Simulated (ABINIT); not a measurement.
# GaGe3 (Fm-3m) in ABINIT: single point with LDA

Aim: the single point of GaGe3 with LDA.

All numbers are computed with ABINIT 10.8.3 (patched build); they aren't measurements. Logs are shortened: lines on timing, memory, paths and dates and some standing lists are left out, and cuts for length are marked. The log counts tension as positive stress, the text compression.

## (1) Starting point

It takes space group Fm-3m (No. 225, cubic). The conventional cell has a = 6.774 Å, b = 6.774 Å, c = 6.774 Å, α = 90.00°, β = 90.00°, γ = 90.00°. Ge (site symmetry m-3m) has 8 Ge at 2.93 Å as nearest neighbours. Around Ge (site symmetry -43m) lie 4 Ge at 2.93 Å and 4 Ga at 2.93 Å. Around Ga (site symmetry m-3m) lie 8 Ge at 2.93 Å.

The cell comes from a database or a generator and needn't be the stable form of this composition.

## (2) Single point, LDA

run.abi reads:

```
# Pseudopotentials
pp_dirpath "./"
pseudos "Ge.hgh, Ga.hgh"

# Structure
acell 3*1.0 Angstrom
rprim
     0.0000000000     3.3871670000     3.3871670000
     3.3871670000     0.0000000000     3.3871670000
     3.3871670000     3.3871670000     0.0000000000
ntypat 2
znucl 32 31
natom 4
typat 1 1 1 2
xred
     0.5000000000     0.5000000000     0.5000000000
     0.7500000000     0.7500000000     0.7500000000
     0.2500000000     0.2500000000     0.2500000000
     0.0000000000     0.0000000000     0.0000000000

# Plane-wave basis
ecut 14.0

# k points
kptopt 1
ngkpt 5 5 5
nshiftk 1
shiftk 0.0 0.0 0.0

# Exchange and correlation
ixc 7

# Bands and occupations
nband 12
occopt 3
tsmear 0.00183747

# SCF cycle
nstep 100
tolvrs 1.0e-10

# Output
iomode 3
prtwf 0
prtden 0
prteig 0
prtebands 0
enunit 1
prtvol 2
```

Potentials or basis: HGH LDA.

Command:

```console
$ abinit run.abi > log 2>&1
```

run.abo:

```text
.Version 10.8.3 of ABINIT
 Symmetries : space group Fm -3 m (#225); Bravais cF (face-center cubic)
================================================================================
 Values of the parameters that define the memory need of the present run
     intxc =       0    ionmov =       0      iscf =       7    lmnmax =       6
     lnmax =       6     mgfft =      32  mpssoang =       3    mqgrid =    3001
     natom =       4  nloc_mem =       1    nspden =       1   nspinor =       1
    nsppol =       1      nsym =      48    n1xccc =       0    ntypat =       2
    occopt =       3   xclevel =       1
       mpw =        1326          nfft =       32768          nkpt =          10
================================================================================
================================================================================

--------------------------------------------------------------------------------
------------- Echo of variables that govern the present computation ------------
--------------------------------------------------------------------------------
 -outvars: echo values of preprocessed input variables --------
            acell      1.8897261259E+00  1.8897261259E+00  1.8897261259E+00 Bohr
              amu      7.26100000E+01  6.97230000E+01
             ecut      1.40000000E+01 Hartree
           enunit           1
              ixc           7
         kptrlatt        5    0    0      0    5    0      0    0    5
          kptrlen      4.52606179E+01
            natom           4
            nband          12
            ngfft          32      32      32
             nkpt          10
            nstep         100
             nsym          48
           ntypat           2
           occopt           3
           prtden           0
        prtebands           0
           prteig           0
           prtvol           2
            prtwf           0
            rprim      0.0000000000E+00  3.3871670000E+00  3.3871670000E+00
                       3.3871670000E+00  0.0000000000E+00  3.3871670000E+00
                       3.3871670000E+00  3.3871670000E+00  0.0000000000E+00
          spgroup         225
           tolvrs      1.00000000E-10
           tsmear      1.83747000E-03 Hartree
            typat      1  1  1  2
           xangst      3.3871670000E+00  3.3871670000E+00  3.3871670000E+00
                       5.0807505000E+00  5.0807505000E+00  5.0807505000E+00
                       1.6935835000E+00  1.6935835000E+00  1.6935835000E+00
                       0.0000000000E+00  0.0000000000E+00  0.0000000000E+00
            xcart      6.4008179727E+00  6.4008179727E+00  6.4008179727E+00
[... 196 lines left out ...]
  -6.92864   -1.62453   -0.33322    2.15710    2.82261    2.82261    3.43239    4.34685
   4.34685    5.69665    5.69665    7.03006
 kpt#   3, nband= 12, wtk=  0.06400, kpt=  0.4000  0.0000  0.0000 (reduced coord)
  -5.81624   -3.85459   -0.67005    1.03356    2.58991    2.58991    3.35690    3.35690
   5.45535    8.00097    8.00097    8.49171
 kpt#   4, nband= 12, wtk=  0.04800, kpt=  0.2000  0.2000  0.0000 (reduced coord)
  -6.80218   -1.39657   -0.63799    1.34581    1.64897    1.64897    5.28664    5.29140
   5.67167    5.67167    6.64253    7.14548
 kpt#   5, nband= 12, wtk=  0.19200, kpt=  0.4000  0.2000  0.0000 (reduced coord)
  -5.92831   -2.87431   -1.50025   -0.11655    1.22783    2.95488    4.18218    5.44369
   5.77867    7.65512    8.91019    9.09967
 kpt#   6, nband= 12, wtk=  0.19200, kpt= -0.4000  0.2000  0.0000 (reduced coord)
  -5.01668   -4.17466   -1.92261   -0.22457    1.58494    3.33270    4.86426    5.65780
   5.80557    6.06232    7.52845   10.07992
 kpt#   7, nband= 12, wtk=  0.09600, kpt= -0.2000  0.2000  0.0000 (reduced coord)
  -6.30130   -2.35808   -1.65942    0.75368    2.65842    2.97281    3.42899    4.59566
   5.19880    6.27616    7.81465    9.11609
 kpt#   8, nband= 12, wtk=  0.04800, kpt=  0.4000  0.4000  0.0000 (reduced coord)
  -5.30938   -2.90259   -2.14342   -0.52434    0.55726    0.55726    7.10192    7.27450
   7.27450    8.53875    9.33727    9.78465
 kpt#   9, nband= 12, wtk=  0.09600, kpt= -0.4000  0.4000  0.0000 (reduced coord)
  -4.16128   -3.92663   -3.07322   -1.02700    0.68106    2.50868    5.86055    6.39979
   7.21701    7.88512    8.89389   10.05924
 kpt#  10, nband= 12, wtk=  0.19200, kpt= -0.4000  0.4000  0.2000 (reduced coord)
  -4.84038   -3.23373   -2.91749   -1.53221    2.61447    3.04821    3.41675    5.93029
   7.51296    7.85060    8.26665    9.58511
 Total charge density [el/Bohr^3]
)     Maximum=    5.8108E-02  at reduced coord.    0.6875    0.7188    0.9375
)Next maximum=    5.8108E-02  at reduced coord.    0.6563    0.7188    0.9375
)     Minimum=    1.8351E-05  at reduced coord.    0.0000    0.0000    0.0000
)Next minimum=    3.0792E-04  at reduced coord.    0.2500    0.2500    0.2500
   Integrated=    1.5000E+01

--- !EnergyTerms
iteration_state     : {dtset: 1, }
comment             : Components of total free energy in Hartree
kinetic             :  5.23752684863321E+00
hartree             :  2.01672641385744E-01
xc                  : -4.18836354424265E+00
Ewald energy        : -1.60986849718365E+01
psp_core            :  7.97843426713124E-01
local_psp           : -1.43432485391051E+00
non_local_psp       :  1.29503486103680E+00
internal            : -1.41892955922208E+01
'-kT*entropy'       : -8.59961679173923E-04
total_energy        : -1.41901555538999E+01
total_energy_eV     : -3.86133803667723E+02
band_energy         :  4.11634584908555E-02
...

 Cartesian components of stress tensor (hartree/bohr^3)
  sigma(1 1)=  2.61927316E-04  sigma(3 2)=  0.00000000E+00
  sigma(2 2)=  2.61927316E-04  sigma(3 1)=  0.00000000E+00
  sigma(3 3)=  2.61927316E-04  sigma(2 1)=  0.00000000E+00

-Cartesian components of stress tensor (GPa)         [Pressure= -7.7062E+00 GPa]
- sigma(1 1)=  7.70616770E+00  sigma(3 2)=  0.00000000E+00
- sigma(2 2)=  7.70616770E+00  sigma(3 1)=  0.00000000E+00
- sigma(3 3)=  7.70616770E+00  sigma(2 1)=  0.00000000E+00

== END DATASET(S) ==============================================================
================================================================================

 -outvars: echo values of variables after computation  --------
            acell      1.8897261259E+00  1.8897261259E+00  1.8897261259E+00 Bohr
           etotal     -1.4190155554E+01
            fcart     -0.0000000000E+00 -0.0000000000E+00 -0.0000000000E+00
                      -0.0000000000E+00 -0.0000000000E+00 -0.0000000000E+00
                      -0.0000000000E+00 -0.0000000000E+00 -0.0000000000E+00
                      -0.0000000000E+00 -0.0000000000E+00 -0.0000000000E+00
            rprim      0.0000000000E+00  3.3871670000E+00  3.3871670000E+00
                       3.3871670000E+00  0.0000000000E+00  3.3871670000E+00
                       3.3871670000E+00  3.3871670000E+00  0.0000000000E+00
           strten      2.6192731626E-04  2.6192731626E-04  2.6192731626E-04
                       0.0000000000E+00  0.0000000000E+00  0.0000000000E+00
           xangst      3.3871670000E+00  3.3871670000E+00  3.3871670000E+00
                       5.0807505000E+00  5.0807505000E+00  5.0807505000E+00
                       1.6935835000E+00  1.6935835000E+00  1.6935835000E+00
                       0.0000000000E+00  0.0000000000E+00  0.0000000000E+00
             xred      5.0000000000E-01  5.0000000000E-01  5.0000000000E-01
                       7.5000000000E-01  7.5000000000E-01  7.5000000000E-01
                       2.5000000000E-01  2.5000000000E-01  2.5000000000E-01
                       0.0000000000E+00  0.0000000000E+00  0.0000000000E+00
 Calculation completed.
```

It took 3.7 s on 1 thread of AMD EPYC 7R43 (Zen 3), shared host; peak memory 0.06 GiB.

Results:

| Property | Result |
| --- | --- |
| Free energy | -386.1338 eV |
| Pressure | -7.7 GPa |
| Band gap on the k mesh | none (metal or under the smearing width) |
| Valence electrons inside the program's atomic spheres | Ge 1.57; Ga 1.01 |

Levels at points of the mesh, in eV from the Fermi level:
```csv
k point,band 6,band 7,band 8,band 9,band 10,band 11
"(0.00, 0.00, 0.00)",-1.87,-1.68,-1.56,-1.56,-1.56,-0.06
```

Caveat: HGH potentials are hard and often keep d shells in the core, so these values are rough.
